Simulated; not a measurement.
# TiSi: from a guess to a relaxed structure

Aim: relax a trial structure of TiSi and see where it ends.

Program: an electronic-structure code. Level of theory: DFT PBE, scalar-relativistic, plane waves, PAW. These are calculated values, not measurements.

## Step 1: The system as given

The structure is orthorhombic, space group Pmm2 (No. 25). The conventional cell has a = 3.618 Å, b = 6.492 Å, c = 4.973 Å, α = 90.00°, β = 90.00°, γ = 90.00°. Ti (site symmetry mm2) is surrounded by 6 Si at 2.31 to 2.54 Å. Ti (site symmetry mm2) is surrounded by 6 Si at 2.51 to 2.58 Å. Ti (site symmetry mm2) is surrounded by 4 Si at 2.44 Å. Ti (site symmetry mm2) has 6 Si at 2.41 to 2.63 Å in its first shell of neighbours. Si (site symmetry m) has 6 Ti at 2.41 to 2.58 Å in its first shell of neighbours. Around Si (site symmetry m) lie 5 Ti at 2.31 to 2.63 Å.

As a file:

```cif
data_structure
_symmetry_space_group_name_H-M 'P 1'
_symmetry_Int_Tables_number 1
_cell_length_a 3.6180
_cell_length_b 6.4920
_cell_length_c 4.9730
_cell_angle_alpha 90.000
_cell_angle_beta 90.000
_cell_angle_gamma 90.000
_cell_volume 116.81
loop_
_atom_site_label
_atom_site_type_symbol
_atom_site_fract_x
_atom_site_fract_y
_atom_site_fract_z
_atom_site_occupancy
Ti1 Ti 0.00000 0.50000 0.00000 1
Ti2 Ti 0.50000 0.50000 0.50000 1
Ti3 Ti 0.50000 0.00000 0.50000 1
Ti4 Ti 0.00000 0.00000 0.00000 1
Si1 Si 0.00000 0.76600 0.62500 1
Si2 Si 0.00000 0.23400 0.62500 1
Si3 Si 0.50000 0.28800 0.07800 1
Si4 Si 0.50000 0.71200 0.07800 1
```

The start is a polymorph listed in a database, not an invented cell.

## Step 2: Probe: one point on a coarse mesh

The input, input.yaml:

```yaml
crystal:
  lattice:
    - [3.61800003, 0.0, 0.0]
    - [0.0, 6.4920001, 0.0]
    - [0.0, 0.0, 4.97300005]
  atoms:
    - { symbol: Ti, position: [0.0, 0.5, 0.0] }
    - { symbol: Ti, position: [0.5, 0.5, 0.5] }
    - { symbol: Ti, position: [0.5, 0.0, 0.5] }
    - { symbol: Ti, position: [0.0, 0.0, 0.0] }
    - { symbol: Si, position: [0.0, 0.76599997, 0.625] }
    - { symbol: Si, position: [0.0, 0.23400003, 0.625] }
    - { symbol: Si, position: [0.5, 0.28799999, 0.078] }
    - { symbol: Si, position: [0.5, 0.71200001, 0.078] }
basis:
  ecutwfc: 420
kpoints:
  mp_grid: { grid: [6, 4, 4] }
hamiltonian:
  xc: pbe
scf:
  occupations: { method: gaussian, width: 0.1 }
  lower_state_search: "off"
output:
  forces: true
  stress: true
  eigenvalues: true
```

Run with:

```console
$ dft run input.yaml --threads 1 --pin off --max-ram 2560MiB --backend cpu --events-out ev --progress --plain --runs-dir out
```

Log:

```text
Warning: RAYON_NUM_THREADS=1 ignored (pool sized by the plan → 1); use --threads N
Engine: dft, x86_64-unknown-linux-gnu
Pseudopotentials: kind: paw
Pseudopotential: Ti, paw, valence charge 12, recommended cutoff 420 eV (normal), Ti.paw
Pseudopotential: Si, paw, valence charge 4, recommended cutoff 420 eV (normal), Si.paw
Functional definition: PBE
  parameter kappa = 0.804
  parameter beta = 0.06672455060314922
  exchange = pbe_x(kappa = kappa, mu = beta*pi^2/3)
  correlation = pbe_c(beta = beta)
Crystal: 8 atoms, lattice volume = 116.806 Å³
Basis set: ecut = 420 eV, 2281 PW (Γ), exchange–correlation on 50×90×72 points (8 copies of the dense FFT grid, shifted against one another)
Bands: 40, of which v1, the nominal top of the filled ones, is band 32 counted from 1 (31 counted from 0)
Symmetry: 4 space group operations
Space group: Pmm2 (ITA 25), of the structure as read, at distance tolerance 4.9e-5 Å
k-points: 36 of 96 (time reversal used)
Non-local potential: Ti, projectors of the file, l = 0: 3, l = 1: 2, l = 2: 3, l = 3: 1
Non-local potential: Si, projectors of the file, l = 0: 2, l = 1: 2, l = 2: 2
PAW form: soft (Blöchl's): semilocal exchange-correlation on the pseudo side does not see the compensation charge
PAW one-centre angular grid: Ti, 590 points (default); XC on 64 Gauss nodes
PAW one-centre angular grid: Si, 110 points (default); XC on 64 Gauss nodes
Initial density: superposition of atomic densities (neutral atoms: chi_scale 0, normalization atom), corrected by the library's trained network
Initial wavefunctions: pseudopotential atomic-orbital guess
Functional: x = pbe(κ = 0.804, μ = 0.2195149727645171), c = pbe(β = 0.06672455060314922)
SCF iter   1: F=—  HF=-12542.772520 eV  |F-HF|=—  |Δ(HF+E_count)|=         —  Δρ=6.02e-3  dr2=4.65e-2  ethr=1.77e-3  ⟨swp⟩=5.5  Hψ=5965  notcnv=0
preconditioner: auto → Kerker (q_TF=auto, 2.468 Å⁻¹)  [metal: Δε(μ)=0.027 eV  Ē_g=4.840 eV  σ=0.100 eV  W_gap=0.15  n_scr=32 (ndim 8)  ℏωp=19.4 eV  f_vac=0.000  D(μ)=5.37/eV (n_scr^D=42)]
SCF iter   2: F=—  HF=-12542.770122 eV  |F-HF|=—  |Δ(HF+E_count)|=   2.40e-3  Δρ=3.39e-3  dr2=1.40e-2  ethr=7.27e-5  ⟨swp⟩=1.1  Hψ=1731  notcnv=0
SCF iter   3: F=—  HF=-12542.769305 eV  |F-HF|=—  |Δ(HF+E_count)|=   8.17e-4  Δρ=5.26e-4  dr2=3.64e-4  ethr=2.18e-5  ⟨swp⟩=2.0  Hψ=1771  notcnv=0
SCF iter   4: F=—  HF=-12542.769254 eV  |F-HF|=—  |Δ(HF+E_count)|=   5.18e-5  Δρ=1.32e-4  dr2=2.18e-5  ethr=5.69e-7  ⟨swp⟩=2.0  Hψ=1905  notcnv=0
SCF iter   5: F=—  HF=-12542.769149 eV  |F-HF|=—  |Δ(HF+E_count)|=   1.04e-4  Δρ=4.96e-5  dr2=2.94e-6  ethr=3.41e-8  ⟨swp⟩=2.0  Hψ=2298  notcnv=0
SCF iter   6: F=—  HF=-12542.769149 eV  |F-HF|=—  |Δ(HF+E_count)|=   4.35e-7  Δρ=1.74e-5  dr2=3.19e-7  ethr=4.59e-9  ⟨swp⟩=2.0  Hψ=2384  notcnv=0
SCF iter   7: F=-12542.769149 eV  HF=-12542.769149 eV  |F-HF|=3.08e-9  |Δ(HF+E_count)|=   3.39e-8  Δρ=3.22e-6  dr2=1.21e-8  ethr=1.56e-10  ⟨swp⟩=8.9  Hψ=5624  notcnv=0
SCF 1 converged in 7 iterations: F = -12542.769149 eV  dr2 = 1.21e-8
SCF converged after 7 iterations
Free energy (F): -12542.769149 eV
Harris-Foulkes:  -12542.769149 eV  (|F-HF|=3.08e-9)
Internal energy: -12542.741942 eV  (E = F + TS)
E sigma→0 (E₀):  -12542.755546 eV
Entropy (-TS):   -0.027207 eV (-3.401 meV/atom)
Fermi energy:    12.852799 eV
--- Per-component energies (eV) ---
  E_band       = -524.517604
  E_kinetic    = 1278.806526
  E_local      = -3804.346355  (includes V_loc(G=0)·N_el)
  E_nonlocal   = 140.945493
  E_hartree    = 1624.436225
  E_xc         = -622.770466
  E_vxc        = -690.914493  (∫ρ·V_xc dr)
  E_paw        = -6244.461403  (= ΣΔE_a)
  E_vpaw       = -697.880104  (= ΣTr[D̂ρ^β])
  E_aug_tail   = 0.000543  (compensation charges beyond the density's cutoff)
  E_ewald      = -4915.352506
  E_smearing   = -0.027207  (= −TS)
  E_closure    = 0.000000  (closes the sum)
  Σ components = -12542.769149   (vs F -12542.769149, Δ=0.00e0)
--- Forces (eV/Å), atoms counted from 1 ---
  atom   1  Ti     0.00000000     0.00000000    -0.45726490
  atom   2  Ti     0.00000000     0.00000000     1.89670101
  atom   3  Ti     0.00000000     0.00000000    -0.68525228
  atom   4  Ti     0.00000000     0.00000000     2.63581158
  atom   5  Si     0.00000000    -1.36986042    -1.29384850
  atom   6  Si     0.00000000     1.36986042    -1.29384850
  atom   7  Si    -0.00000000    -3.38179302    -0.40117041
  atom   8  Si    -0.00000000     3.38179302    -0.40117041
  max |Σ_I F_I| component: 4.24e-5 eV/Å
--- Stress (GPa, compression-positive) ---
       18.906427       0.000000       0.000000
        0.000000      28.715061       0.000000
        0.000000       0.000000       4.916379
  P = ⅓ Tr σ = 17.5126 GPa (175.126 kbar)
--- Band table (eV; the first three rows and the last of 36) ---
  k-point 0: bands = ["-43.5902", "-43.5295", "-43.4472", "-43.0898", "-20.0038", "-19.9839", "-19.9063", "-19.8951", "-19.8547", "-19.8489", "-19.7253", "-19.7116", "-19.6874", "-19.5492", "-19.4429", "-19.4379", "1.8292", "4.4545", "5.3092", "7.4491", "7.5823", "8.4804", "8.8874", "9.9618", "10.0335", "11.3868", "11.6747", "11.6815", "12.2551", "12.3261", "12.6932", "12.9565", "13.4759", "13.8246", "14.0192", "14.3361", "14.5464", "14.6461", "14.8426", "15.5266"]
  k-point 1: bands = ["-43.5897", "-43.5264", "-43.4503", "-43.0903", "-19.9761", "-19.9533", "-19.9004", "-19.8885", "-19.8522", "-19.8381", "-19.7531", "-19.7428", "-19.6887", "-19.5558", "-19.4596", "-19.4440", "2.1766", "4.6455", "4.6819", "6.7112", "7.3072", "8.7127", "9.5373", "10.2527", "11.2733", "11.4903", "11.7806", "11.9249", "12.0083", "12.3589", "12.7002", "12.7643", "13.1803", "13.6842", "13.9028", "13.9416", "13.9530", "14.0655", "14.5111", "15.2128"]
  k-point 2: bands = ["-43.5891", "-43.5230", "-43.4537", "-43.0909", "-19.9521", "-19.8932", "-19.8817", "-19.8796", "-19.8569", "-19.8323", "-19.8094", "-19.7722", "-19.6899", "-19.5626", "-19.4829", "-19.4451", "2.8475", "3.7062", "4.9757", "5.9627", "7.7964", "8.2986", "10.6412", "10.7924", "10.9438", "11.3641", "11.9027", "12.1333", "12.3520", "12.4371", "12.8462", "12.9439", "13.2101", "13.3237", "13.4119", "13.6897", "13.8428", "14.0937", "14.1142", "14.2769"]
  k-point 35: bands = ["-43.5861", "-43.5202", "-43.4509", "-43.0872", "-19.9976", "-19.9804", "-19.9607", "-19.9604", "-19.8550", "-19.8340", "-19.7232", "-19.7220", "-19.7155", "-19.5852", "-19.4533", "-19.4443", "4.9558", "5.2801", "5.5613", "5.6161", "7.8278", "8.1331", "8.2551", "8.3907", "10.3586", "10.4187", "11.0065", "11.4868", "11.8794", "12.4033", "12.4100", "12.5079", "13.3327", "13.5268", "13.8074", "14.1016", "14.2706", "14.7004", "14.8969", "14.9892"]
```

Run time: 27 s. Hardware: 1 thread of AMD EPYC (Zen 3), shared host; peak memory 0.42 GiB.

The probe gives pressure 17.5 GPa, largest force 3.41 eV/Å, gap on this mesh none (metal). A cheap, loose relaxation comes first.

[end of part 1 of 3]
